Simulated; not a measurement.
# Te2Mo: other elements on the same sites, part 3 of 3

Aim: put other elements on the sites of Te2Mo (Mo → Nb), relax each crystal within the symmetry of the start, and see how size, gap and stability follow.

DFT PBE, scalar-relativistic, plane waves, PAW. The steps go on from the part before.

## (5) The relaxation (NbTe2)

The input, input.yaml:

```yaml
crystal:
  lattice:
    - [6.6628913606, 0.0, 0.0026353516]
    - [0.0, 3.4154581558, 0.0]
    - [-0.0743776942, 0.0, 36.8012649752]
  atoms:
    - { symbol: Te, position: [0.0708175876, 0.75, 0.4425858611] }
    - { symbol: Te, position: [0.9291824124, 0.25, 0.5574141389] }
    - { symbol: Te, position: [0.5743424833, 0.25, 0.4552576621] }
    - { symbol: Te, position: [0.4256575167, 0.75, 0.5447423379] }
    - { symbol: Nb, position: [0.8035353898, 0.75, 0.5014895828] }
    - { symbol: Nb, position: [0.1964646102, 0.25, 0.4985104172] }
basis:
  ecutwfc: 420
kpoints:
  mp_grid: { grid: [6, 10, 1] }
hamiltonian:
  xc: pbe
scf:
  occupations: { method: gaussian, width: 0.1 }
output:
  forces: true
  stress: true
  eigenvalues: true
relax:
  adjacent_minimum: "off"
  f_tol: 0.01
  max_steps: 60
  cell: { stress_tol: 0.1 }
```

Run with:

```sh
dft run input.yaml --threads 1 --pin off --max-ram 2560MiB --backend cpu --events-out ev --progress --plain --runs-dir out
```

What it wrote:

```text
Warning: RAYON_NUM_THREADS=1 ignored (pool sized by the plan → 1); use --threads N
[... 9 set-up lines as earlier in the session ...]
Crystal: 6 atoms, lattice volume = 837.481 Å³
Basis set: ecut = 420 eV, 16389 PW (Γ), exchange–correlation on 90×48×500 points (8 copies of the dense FFT grid, shifted against one another)
Bands: 54, of which v1, the nominal top of the filled ones, is band 45 counted from 1 (44 counted from 0)
[... 2 set-up lines as earlier in the session ...]
k-points: 24 of 60
[... 8 set-up lines as earlier in the session ...]
SCF iter   1: F=—  HF=-37026.836757 eV  |F-HF|=—  |Δ(HF+E_count)|=         —  Δρ=2.15e-3  dr2=5.81e-2  ethr=1.77e-3  ⟨swp⟩=10.5  Hψ=5675  notcnv=0
preconditioner: auto → LDOS  [metal: Δε(μ)=0.016 eV  Ē_g=6.680 eV  σ=0.100 eV  W_gap=0.09  n_scr=70 (ndim 8)  ℏωp=7.5 eV  f_vac=0.782  D(μ)=4.23/eV (n_scr^D=12)  β→1.0]
SCF iter   2: F=—  HF=-37026.841816 eV  |F-HF|=—  |Δ(HF+E_count)|=   5.06e-3  Δρ=1.26e-3  dr2=3.16e-2  ethr=6.46e-5  ⟨swp⟩=2.5  Hψ=2882  notcnv=0  defer=55
SCF iter   3: F=—  HF=-37026.836068 eV  |F-HF|=—  |Δ(HF+E_count)|=   5.75e-3  Δρ=2.66e-4  dr2=9.82e-4  ethr=3.51e-5  ⟨swp⟩=2.0  Hψ=2179  notcnv=0  defer=55
SCF iter   4: F=—  HF=-37026.836059 eV  |F-HF|=—  |Δ(HF+E_count)|=   8.85e-6  Δρ=6.73e-5  dr2=3.20e-5  ethr=1.09e-6  ⟨swp⟩=2.8  Hψ=2321  notcnv=0  defer=55
SCF iter   5: F=—  HF=-37026.835901 eV  |F-HF|=—  |Δ(HF+E_count)|=   1.57e-4  Δρ=1.58e-5  dr2=2.42e-6  ethr=3.56e-8  ⟨swp⟩=2.2  Hψ=2300  notcnv=0  defer=53
SCF iter   6: F=—  HF=-37026.835904 eV  |F-HF|=—  |Δ(HF+E_count)|=   2.42e-6  Δρ=4.74e-6  dr2=1.59e-7  ethr=2.69e-9  ⟨swp⟩=2.9  Hψ=2621  notcnv=0  defer=52
SCF iter   7: F=-37026.835904 eV  HF=-37026.835904 eV  |F-HF|=4.84e-8  |Δ(HF+E_count)|=   6.11e-7  Δρ=1.50e-6  dr2=2.54e-8  ethr=1.11e-10  ⟨swp⟩=12.9  Hψ=5648  notcnv=0
SCF 1 converged in 7 iterations: F = -37026.835904 eV  dr2 = 2.54e-8
relax step   1: F+E_penalty+E_count = -37026.83590439 eV  Δ(F+E_penalty+E_count) = +0.000e0 eV  max|allowed force component| = 6.719e-2 eV/Å  Δτ_max = 0.0000 Å  P = -0.036 GPa  Ω = 837.481 Å³  (7 SCF iters, dr2 threshold 1.00e-7 eV, accepted)
Crystal: 6 atoms, lattice volume = 834.749 Å³
Basis set: ecut = 420 eV, 16345 PW (Γ), exchange–correlation on 90×48×500 points (8 copies of the dense FFT grid, shifted against one another)
[... 2 set-up lines as earlier in the session ...]
iter 1 solved again at ethr=3.69e-6 eV; its pass at ethr=3.10e-3 eV (dr2=3.32e-3 eV) is discarded
SCF iter   1: F=—  HF=-37026.838367 eV  |F-HF|=—  |Δ(HF+E_count)|=         —  Δρ=6.43e-4  dr2=3.54e-3  ethr=3.69e-6  ⟨swp⟩=2.8  Hψ=6039  notcnv=0
preconditioner: auto → LDOS  [metal: Δε(μ)=0.003 eV  Ē_g=6.696 eV  σ=0.100 eV  W_gap=0.02  n_scr=70 (ndim 8)  ℏωp=7.5 eV  f_vac=0.780  D(μ)=3.85/eV (n_scr^D=10)  β→1.0]
SCF iter   2: F=—  HF=-37026.837870 eV  |F-HF|=—  |Δ(HF+E_count)|=   4.97e-4  Δρ=2.61e-4  dr2=8.13e-4  ethr=3.69e-6  ⟨swp⟩=2.0  Hψ=1850  notcnv=0
SCF iter   3: F=—  HF=-37026.837740 eV  |F-HF|=—  |Δ(HF+E_count)|=   1.30e-4  Δρ=6.86e-5  dr2=7.58e-5  ethr=9.04e-7  ⟨swp⟩=2.8  Hψ=2630  notcnv=0
SCF iter   4: F=—  HF=-37026.837532 eV  |F-HF|=—  |Δ(HF+E_count)|=   2.08e-4  Δρ=1.49e-5  dr2=1.87e-6  ethr=8.43e-8  ⟨swp⟩=2.5  Hψ=2211  notcnv=0
SCF iter   5: F=-37026.837534 eV  HF=-37026.837533 eV  |F-HF|=4.54e-7  |Δ(HF+E_count)|=   1.22e-6  Δρ=4.42e-6  dr2=2.82e-7  ethr=3.14e-10  ⟨swp⟩=9.8  Hψ=6112  notcnv=0
SCF 2 converged in 5 iterations: F = -37026.837534 eV  dr2 = 2.82e-7
relax step   2: F+E_penalty+E_count = -37026.83753390 eV  Δ(F+E_penalty+E_count) = -1.630e-3 eV  max|allowed force component| = 3.766e-2 eV/Å  Δτ_max = 0.0243 Å  P = +0.027 GPa  Ω = 834.749 Å³  energy of the carried Pulay correction = +8.863e-5 eV  (5 SCF iters, dr2 threshold 2.82e-7 eV, accepted)
Crystal: 6 atoms, lattice volume = 834.491 Å³
Basis set: ecut = 420 eV, 16351 PW (Γ), exchange–correlation on 90×48×500 points (8 copies of the dense FFT grid, shifted against one another)
iter 1 solved again at ethr=2.76e-7 eV; its pass at ethr=3.10e-3 eV (dr2=2.48e-4 eV) is discarded
SCF iter   1: F=—  HF=-37026.838484 eV  |F-HF|=—  |Δ(HF+E_count)|=         —  Δρ=1.91e-4  dr2=2.49e-4  ethr=2.76e-7  ⟨swp⟩=3.0  Hψ=6110  notcnv=0
preconditioner: auto → LDOS  [metal: Δε(μ)=0.011 eV  Ē_g=6.694 eV  σ=0.100 eV  W_gap=0.06  n_scr=70 (ndim 8)  ℏωp=7.5 eV  f_vac=0.780  D(μ)=3.89/eV (n_scr^D=10)  β→1.0]
SCF iter   2: F=—  HF=-37026.838437 eV  |F-HF|=—  |Δ(HF+E_count)|=   4.79e-5  Δρ=7.49e-5  dr2=5.27e-5  ethr=2.76e-7  ⟨swp⟩=2.0  Hψ=1896  notcnv=0
SCF iter   3: F=—  HF=-37026.838241 eV  |F-HF|=—  |Δ(HF+E_count)|=   1.96e-4  Δρ=2.57e-5  dr2=7.96e-6  ethr=5.86e-8  ⟨swp⟩=2.0  Hψ=2334  notcnv=0
SCF iter   4: F=—  HF=-37026.838240 eV  |F-HF|=—  |Δ(HF+E_count)|=   6.66e-7  Δρ=6.49e-6  dr2=3.47e-7  ethr=8.85e-9  ⟨swp⟩=2.0  Hψ=2315  notcnv=0
SCF iter   5: F=-37026.838240 eV  HF=-37026.838240 eV  |F-HF|=9.54e-8  |Δ(HF+E_count)|=   2.43e-7  Δρ=1.94e-6  dr2=5.35e-8  ethr=9.85e-11  ⟨swp⟩=8.8  Hψ=5737  notcnv=0
SCF 3 converged in 5 iterations: F = -37026.838240 eV  dr2 = 5.35e-8
relax step   3: F+E_penalty+E_count = -37026.83824025 eV  Δ(F+E_penalty+E_count) = -7.064e-4 eV  max|allowed force component| = 2.746e-2 eV/Å  Δτ_max = 0.0082 Å  P = +0.003 GPa  Ω = 834.491 Å³  energy of the carried Pulay correction = +9.701e-5 eV  (5 SCF iters, dr2 threshold 8.87e-8 eV, accepted)
Crystal: 6 atoms, lattice volume = 835.219 Å³
Basis set: ecut = 420 eV, 16355 PW (Γ), exchange–correlation on 90×48×500 points (8 copies of the dense FFT grid, shifted against one another)
iter 1 solved again at ethr=8.72e-7 eV; its pass at ethr=3.10e-3 eV (dr2=7.84e-4 eV) is discarded
SCF iter   1: F=—  HF=-37026.838829 eV  |F-HF|=—  |Δ(HF+E_count)|=         —  Δρ=2.79e-4  dr2=7.67e-4  ethr=8.72e-7  ⟨swp⟩=3.2  Hψ=6531  notcnv=0
preconditioner: auto → LDOS  [metal: Δε(μ)=0.012 eV  Ē_g=6.692 eV  σ=0.100 eV  W_gap=0.07  n_scr=70 (ndim 8)  ℏωp=7.5 eV  f_vac=0.780  D(μ)=3.82/eV (n_scr^D=10)  β→1.0]
SCF iter   2: F=—  HF=-37026.838727 eV  |F-HF|=—  |Δ(HF+E_count)|=   1.02e-4  Δρ=1.21e-4  dr2=1.29e-4  ethr=8.52e-7  ⟨swp⟩=3.0  Hψ=2356  notcnv=0
SCF iter   3: F=—  HF=-37026.838723 eV  |F-HF|=—  |Δ(HF+E_count)|=   3.83e-6  Δρ=4.03e-5  dr2=2.71e-5  ethr=1.43e-7  ⟨swp⟩=2.1  Hψ=2238  notcnv=0
SCF iter   4: F=—  HF=-37026.838518 eV  |F-HF|=—  |Δ(HF+E_count)|=   2.06e-4  Δρ=1.18e-5  dr2=1.69e-6  ethr=3.01e-8  ⟨swp⟩=3.0  Hψ=2369  notcnv=0
SCF iter   5: F=—  HF=-37026.838518 eV  |F-HF|=—  |Δ(HF+E_count)|=   3.29e-9  Δρ=3.13e-6  dr2=1.84e-7  ethr=1.88e-9  ⟨swp⟩=3.0  Hψ=2813  notcnv=0
SCF iter   6: F=-37026.838518 eV  HF=-37026.838518 eV  |F-HF|=3.86e-8  |Δ(HF+E_count)|=   1.17e-7  Δρ=8.50e-7  dr2=7.04e-9  ethr=5.24e-11  ⟨swp⟩=7.5  Hψ=5060  notcnv=0
SCF 4 converged in 6 iterations: F = -37026.838518 eV  dr2 = 7.04e-9
relax step   4: F+E_penalty+E_count = -37026.83851774 eV  Δ(F+E_penalty+E_count) = -2.775e-4 eV  max|allowed force component| = 1.064e-2 eV/Å  Δτ_max = 0.0082 Å  P = +0.005 GPa  Ω = 835.219 Å³  energy of the carried Pulay correction = +7.335e-5 eV  (6 SCF iters, dr2 threshold 4.71e-8 eV, accepted)
Crystal: 6 atoms, lattice volume = 835.498 Å³
Basis set: ecut = 420 eV, 16375 PW (Γ), exchange–correlation on 90×48×500 points (8 copies of the dense FFT grid, shifted against one another)
iter 1 solved again at ethr=2.22e-7 eV; its pass at ethr=3.10e-3 eV (dr2=2.00e-4 eV) is discarded
SCF iter   1: F=—  HF=-37026.838808 eV  |F-HF|=—  |Δ(HF+E_count)|=         —  Δρ=1.51e-4  dr2=1.95e-4  ethr=2.22e-7  ⟨swp⟩=2.5  Hψ=5859  notcnv=0
preconditioner: auto → LDOS  [metal: Δε(μ)=0.013 eV  Ē_g=6.693 eV  σ=0.100 eV  W_gap=0.07  n_scr=72 (ndim 8)  ℏωp=7.5 eV  f_vac=0.780  D(μ)=3.77/eV (n_scr^D=10)  β→1.0]
SCF iter   2: F=—  HF=-37026.838779 eV  |F-HF|=—  |Δ(HF+E_count)|=   2.92e-5  Δρ=6.22e-5  dr2=3.09e-5  ethr=2.16e-7  ⟨swp⟩=3.0  Hψ=2378  notcnv=0
SCF iter   3: F=—  HF=-37026.838697 eV  |F-HF|=—  |Δ(HF+E_count)|=   8.14e-5  Δρ=2.29e-5  dr2=7.65e-6  ethr=3.43e-8  ⟨swp⟩=2.0  Hψ=2330  notcnv=0
SCF iter   4: F=—  HF=-37026.838568 eV  |F-HF|=—  |Δ(HF+E_count)|=   1.29e-4  Δρ=6.84e-6  dr2=4.65e-7  ethr=8.50e-9  ⟨swp⟩=2.0  Hψ=2329  notcnv=0
SCF iter   5: F=—  HF=-37026.838568 eV  |F-HF|=—  |Δ(HF+E_count)|=   1.07e-8  Δρ=1.72e-6  dr2=5.29e-8  ethr=5.17e-10  ⟨swp⟩=3.0  Hψ=2936  notcnv=0
SCF iter   6: F=-37026.838568 eV  HF=-37026.838568 eV  |F-HF|=1.78e-8  |Δ(HF+E_count)|=   5.75e-8  Δρ=5.03e-7  dr2=2.63e-9  ethr=7.86e-12  ⟨swp⟩=7.7  Hψ=5183  notcnv=0
SCF 5 converged in 6 iterations: F = -37026.838568 eV  dr2 = 2.63e-9
relax step   5: F+E_penalty+E_count = -37026.83856830 eV  Δ(F+E_penalty+E_count) = -5.056e-5 eV  max|allowed force component| = 2.738e-3 eV/Å  Δτ_max = 0.0049 Å  P = -0.001 GPa  Ω = 835.498 Å³  energy of the carried Pulay correction = +6.430e-5 eV  (6 SCF iters, dr2 threshold 7.07e-9 eV, accepted)
[... 1 set-up line as earlier in the session ...]
iter 1 solved again at ethr=5.34e-7 eV; its pass at ethr=3.10e-3 eV (dr2=4.81e-4 eV) is discarded
SCF iter   1: F=—  HF=-37026.837786 eV  |F-HF|=—  |Δ(HF+E_count)|=         —  Δρ=2.07e-5  dr2=8.77e-8  ethr=5.34e-7  ⟨swp⟩=4.0  Hψ=8912  notcnv=0
eigensolver tolerance schedule: the retry pair's looser diagonalisation over-reported the residual by 5482.78 of it (diagonalisation noise at 17.15 of the residual, at the tolerance the schedule requests for it); recorded, not acted on — ethr = c·dr2/N_el stays at c = 1.0e-1
preconditioner: auto → LDOS  [metal: Δε(μ)=0.015 eV  Ē_g=6.694 eV  σ=0.100 eV  W_gap=0.08  n_scr=72 (ndim 8)  ℏωp=7.5 eV  f_vac=0.780  D(μ)=3.77/eV (n_scr^D=10)  β→1.0]
SCF iter   2: F=—  HF=-37026.838503 eV  |F-HF|=—  |Δ(HF+E_count)|=   7.17e-4  Δρ=1.58e-6  dr2=2.94e-8  ethr=9.74e-11  ⟨swp⟩=4.0  Hψ=3758  notcnv=0
SCF iter   3: F=—  HF=-37026.838500 eV  |F-HF|=—  |Δ(HF+E_count)|=   3.71e-6  Δρ=6.99e-7  dr2=9.01e-9  ethr=3.27e-11  ⟨swp⟩=2.2  Hψ=2335  notcnv=0
SCF iter   4: F=-37026.838503 eV  HF=-37026.838503 eV  |F-HF|=2.41e-7  |Δ(HF+E_count)|=   3.47e-6  Δρ=1.53e-7  dr2=1.73e-10  ethr=1.00e-12  ⟨swp⟩=8.1  Hψ=6856  notcnv=0
SCF 6 converged in 4 iterations: F = -37026.838503 eV  dr2 = 1.73e-10
relax step   6: F+E_penalty+E_count = -37026.83850345 eV  Δ(F+E_penalty+E_count) = +6.486e-5 eV  max|allowed force component| = 2.735e-3 eV/Å  Δτ_max = 0.0000 Å  P = -0.001 GPa  Ω = 835.498 Å³  stress off target by 2.12e-3 GPa  SCF on the basis re-selected at this cell (its energy is not comparable with the rows above)  (4 SCF iters)
basis re-selected at this cell: Δ(F+E_penalty+E_count) = +6.486e-5 eV, ΔP = +0.000 GPa vs the last step (what re-selecting the basis moved, of the pressure what is left beyond the Pulay correction that the steps carried, after the strain that the cell walked since its last selection, with what the two solves' SCF thresholds leave and, on support functions, any second-order correction that the steps lacked; it is no measure of the basis error at this ecutwfc). This SCF's stress stands 2.12e-3 GPa from its target on what of the cell is left free (relax.cell.stress_tol is 1.00e-1 GPa) and its largest allowed force component is 2.74e-3 eV/Å (relax.f_tol is 1.00e-2 eV/Å): within both
SCF converged after 4 iterations
Free energy (F): -37026.838503 eV
Harris-Foulkes:  -37026.838503 eV  (|F-HF|=2.41e-7)
Internal energy: -37026.819650 eV  (E = F + TS)
E sigma→0 (E₀):  -37026.829077 eV
Entropy (-TS):   -0.018854 eV (-3.142 meV/atom)
Fermi energy:    -1.894281 eV
--- Per-component energies (eV) ---
  E_band       = -2353.763828
  E_kinetic    = 1508.461648
  E_local      = -146797.361475  (includes V_loc(G=0)·N_el)
  E_nonlocal   = -1000.854408
  E_hartree    = 73256.446408
  E_xc         = -847.176820
  E_vxc        = -841.064670  (∫ρ·V_xc dr)
  E_paw        = -24796.967986  (= ΣΔE_a)
  E_vpaw       = -1735.837452  (= ΣTr[D̂ρ^β])
  E_aug_tail   = -0.000702  (compensation charges beyond the density's cutoff)
  E_ewald      = 61650.633684
  E_smearing   = -0.018854  (= −TS)
  E_closure    = 0.000000  (closes the sum)
  Σ components = -37026.838503   (vs F -37026.838503, Δ=0.00e0)
--- Forces (eV/Å), atoms counted from 1 ---
  atom   1  Te     0.00177261    -0.00000000     0.00197741
  atom   2  Te    -0.00177261     0.00000000    -0.00197741
  atom   3  Te    -0.00221050    -0.00000000     0.00084951
  atom   4  Te     0.00221050     0.00000000    -0.00084951
  atom   5  Nb     0.00008061     0.00000000     0.00273508
  atom   6  Nb    -0.00008061    -0.00000000    -0.00273508
  max |Σ_I F_I| component: 0.00e0 eV/Å
--- Stress (GPa, compression-positive) ---
       -0.001599       0.000000      -0.000069
        0.000000       0.001369       0.000000
       -0.000069       0.000000      -0.002106
  P = ⅓ Tr σ = -0.0008 GPa (-0.008 kbar)
--- Band table (eV; the first three rows and the last of 24) ---
  k-point 0: bands = ["-56.6610", "-56.6207", "-38.3430", "-38.3420", "-38.3152", "-38.3149", "-38.2835", "-38.2824", "-38.2338", "-38.2302", "-38.2200", "-38.2195", "-38.2167", "-38.2161", "-38.1853", "-38.1847", "-38.1525", "-38.1488", "-38.0723", "-38.0712", "-38.0632", "-38.0605", "-32.8734", "-32.7534", "-32.7039", "-32.6807", "-32.6062", "-32.5628", "-13.9991", "-13.2546", "-12.5387", "-12.5116", "-6.8015", "-6.2525", "-5.8951", "-5.0075", "-4.1501", "-3.3961", "-3.1439", "-2.8295", "-2.7190", "-2.7064", "-2.1290", "-1.6081", "-0.9819", "-0.8030", "-0.6627", "0.2009", "0.4669", "0.9535", "1.0667", "1.6472", "2.2867", "2.3681"]
  k-point 1: bands = ["-56.6588", "-56.6204", "-38.3401", "-38.3392", "-38.3160", "-38.3157", "-38.2844", "-38.2833", "-38.2337", "-38.2303", "-38.2197", "-38.2192", "-38.2140", "-38.2133", "-38.1861", "-38.1856", "-38.1532", "-38.1497", "-38.0722", "-38.0711", "-38.0631", "-38.0604", "-32.8685", "-32.7489", "-32.7269", "-32.6794", "-32.6225", "-32.5609", "-13.8827", "-13.1749", "-12.4742", "-12.4230", "-6.6695", "-6.1183", "-5.8231", "-4.9381", "-4.1629", "-3.6401", "-3.2306", "-3.0838", "-2.9847", "-2.5163", "-2.1328", "-1.6797", "-1.3769", "-1.1661", "-0.8892", "-0.0417", "0.7050", "0.8449", "1.0148", "1.5366", "1.6898", "1.8363"]
  k-point 2: bands = ["-56.6527", "-56.6200", "-38.3326", "-38.3317", "-38.3180", "-38.3178", "-38.2867", "-38.2857", "-38.2333", "-38.2304", "-38.2192", "-38.2187", "-38.2065", "-38.2058", "-38.1883", "-38.1879", "-38.1550", "-38.1520", "-38.0721", "-38.0711", "-38.0626", "-38.0603", "-32.8596", "-32.7834", "-32.7343", "-32.6764", "-32.6595", "-32.5634", "-13.5453", "-12.9468", "-12.2981", "-12.1797", "-6.2991", "-5.8091", "-5.5933", "-4.8303", "-4.2776", "-4.2488", "-3.8218", "-3.7104", "-3.0728", "-2.7253", "-2.7242", "-1.9146", "-1.7672", "-1.7474", "-0.9801", "-0.2605", "0.5446", "0.9497", "1.0107", "1.1654", "1.4370", "1.8070"]
  k-point 23: bands = ["-56.6279", "-56.6279", "-38.3236", "-38.3236", "-38.3126", "-38.3126", "-38.2923", "-38.2923", "-38.2314", "-38.2314", "-38.2182", "-38.2182", "-38.1935", "-38.1935", "-38.1862", "-38.1862", "-38.1589", "-38.1589", "-38.0713", "-38.0713", "-38.0605", "-38.0605", "-32.9106", "-32.9106", "-32.6840", "-32.6840", "-32.6325", "-32.6325", "-12.0943", "-12.0943", "-11.7092", "-11.7092", "-6.9360", "-6.9360", "-5.9628", "-5.9628", "-4.5621", "-4.5621", "-3.7389", "-3.7389", "-3.3776", "-3.3776", "-2.9226", "-2.9226", "-2.1255", "-2.1255", "0.4529", "0.4529", "0.6315", "0.6315", "1.3668", "1.3668", "2.2993", "2.2993"]
--- Relaxed structure (5 steps of the walk, 5 accepted, 1 SCFs on fresh bases) ---
  F+E_penalty+E_count = -37026.83850345 eV   max|allowed force component| = 2.735e-3 eV/Å   (the final SCF, on the basis selected at the relaxed cell)
  cell:  # Å, volume = 835.4979 Å³
    - [6.67935933020085, 1.3951172605246997e-18, 0.008918401174637278]
    - [7.15179012464686e-19, 3.399307664693528, -7.41600008730031e-20]
    - [-0.03985679646566377, -8.146418669632602e-19, 36.7975961543915]
  atoms:
    - { symbol: Te, position: [0.06656450395844934, 0.7500000000000001, 0.4421991036435058] }
    - { symbol: Te, position: [0.9334354960415507, 0.25, 0.5578008963564944] }
    - { symbol: Te, position: [0.5728574381825821, 0.25, 0.45581413770661083] }
    - { symbol: Te, position: [0.4271425618174182, 0.7500000000000001, 0.5441858622933896] }
    - { symbol: Nb, position: [0.8057347447821177, 0.7500000000000001, 0.5019845467482438] }
    - { symbol: Nb, position: [0.19426525521788257, 0.25, 0.4980154532517562] }
```

It took 7 min on 1 thread of Intel Xeon at 2.70GHz, shared host; peak memory 1.2 GiB.

Relaxation path:

```
step  E - E(step 1) (eV/cell)  largest force component (eV/Å)  pressure (GPa)  volume (Å³)
   1                   0.0000                          0.0672           -0.04       837.48
   2                  -0.0016                          0.0377            0.03       834.75
   3                  -0.0023                          0.0275            0.00       834.49
   4                  -0.0026                          0.0106            0.01       835.22
   5                  -0.0027                          0.0027            0.00       835.50
   6                  -0.0026                          0.0027            0.00       835.50
```

Step 1 is the start. Step 6 repeats the geometry before it on a plane-wave basis chosen anew for that cell, so its energy need not be comparable with the rows above.

|  | before | after | change |
| --- | --- | --- | --- |
| a (Å) | 6.663 | 6.679 | +0.2 % |
| b (Å) | 3.415 | 3.399 | -0.5 % |
| c (Å) | 36.801 | 36.798 | 0.0 % |
| β (°) | 90.09 | 89.99 | -0.1 % |
| volume (Å³/atom) | 139.58 | 139.25 | -0.2 % |
| shortest distance (Å) | 2.801 | 2.799 | -0.1 % |
| space group (0.01 Å) | P2_1/m | P2_1/m | same |

Forces and stress were held to the start's 4 operations: a distortion of lower symmetry was not tested.

## (6) Changing settings: ecutwfc 550 eV, mixing.algorithm broyden, mixing.beta 0.7, mixing.ndim 2

The input, input.yaml:

```yaml
crystal:
  lattice:
    - [6.6793593302, 0.0, 0.0089184012]
    - [0.0, 3.3993076647, 0.0]
    - [-0.0398567965, 0.0, 36.7975961544]
  atoms:
    - { symbol: Te, position: [0.066564504, 0.75, 0.4421991036] }
    - { symbol: Te, position: [0.933435496, 0.25, 0.5578008964] }
    - { symbol: Te, position: [0.5728574382, 0.25, 0.4558141377] }
    - { symbol: Te, position: [0.4271425618, 0.75, 0.5441858623] }
    - { symbol: Nb, position: [0.8057347448, 0.75, 0.5019845467] }
    - { symbol: Nb, position: [0.1942652552, 0.25, 0.4980154533] }
basis:
  ecutwfc: "550 eV"
kpoints:
  mp_grid: { grid: [6, 10, 1] }
hamiltonian:
  xc: pbe
scf:
  occupations: { method: gaussian, width: 0.1 }
  mixing: { algorithm: broyden, beta: 0.7, ndim: 2 }
output:
  forces: true
  eigenvalues: true
  stress: true
```

Run with:

```sh
dft run input.yaml --threads 1 --pin off --max-ram 2560MiB --backend cpu --events-out ev --progress --plain --runs-dir out
```

What it wrote, shortened:

```text
Warning: RAYON_NUM_THREADS=1 ignored (pool sized by the plan → 1); use --threads N
[...]
[... 4 set-up lines as earlier in the session ...]
[...]
Crystal: 6 atoms, lattice volume = 835.498 Å³
[...]
  atom   3  Te    -0.00202230    -0.00000000     0.00130074
  atom   4  Te     0.00202230     0.00000000    -0.00130074
  atom   5  Nb     0.00042466    -0.00000000     0.00273646
  atom   6  Nb    -0.00042466     0.00000000    -0.00273646
[...]
--- Stress (GPa, compression-positive) ---
       -0.002380       0.000000      -0.000168
        0.000000       0.000297       0.000000
       -0.000168       0.000000      -0.003151
  P = ⅓ Tr σ = -0.0017 GPa (-0.017 kbar)
--- Band table (eV; the first three rows and the last of 24) ---
[...]
```

It took 97 s on 1 thread of Intel Xeon at 2.70GHz, shared host; peak memory 1.7 GiB.

```
    run     ending  energy change  pressure (GPa)  gap (eV)  force (eV/Å)  cycles   time
 step 5  converged              0             0.0      0.00          0.00       -  7 min
variant  converged  -0.8 meV/atom             0.0      0.00          0.00       7   97 s
```

Changing the cutoff and mixing moves the energy by -0.8 meV/atom. More plane waves (550 against 420 eV) lower the energy, so the reference carries about that much basis error.

## (7) Side by side

```
   swap  formula  volume (Å³/atom)  a (Å)  b (Å)   c (Å)  gap (eV)  space group  ΔH_f (eV/atom)
   none    Te2Mo            133.12  6.368  3.468  36.172     metal  P2_1/m (11)          -0.250
Mo → Nb    NbTe2            139.25  6.679  3.399  36.798     metal  P2_1/m (11)          -0.405
```

Lengths are those of the computed cell. Formation energies count from the elements' standard states in the same functional (gases as molecules), at zero temperature and without zero-point motion.

## (8) Summary of results

This closing draws on all 3 parts.

| quantity | value |
| --- | --- |
| Mo → Nb (NbTe2) | 139.25 Å³/atom, gap none (metal), ΔH_f -0.40 eV/atom |
| step 6, run with ecutwfc 550 eV, mixing.algorithm broyden, mixing.beta 0.7, mixing.ndim 2 (against step 5) | -0.8 meV/atom |

What this shows: The volume per atom moves by +4.6 % with Mo → Nb. Both are metals at this level. NbTe2 has the lowest formation energy in this structure (-0.40 eV/atom). A negative value alone does not show stability: other structures and competing compounds were not computed. Spin-orbit coupling is left out for Te. The cell holds empty space of several Å, a single layer or slab in vacuum, so volume, pressure and the long edge depend on that space.
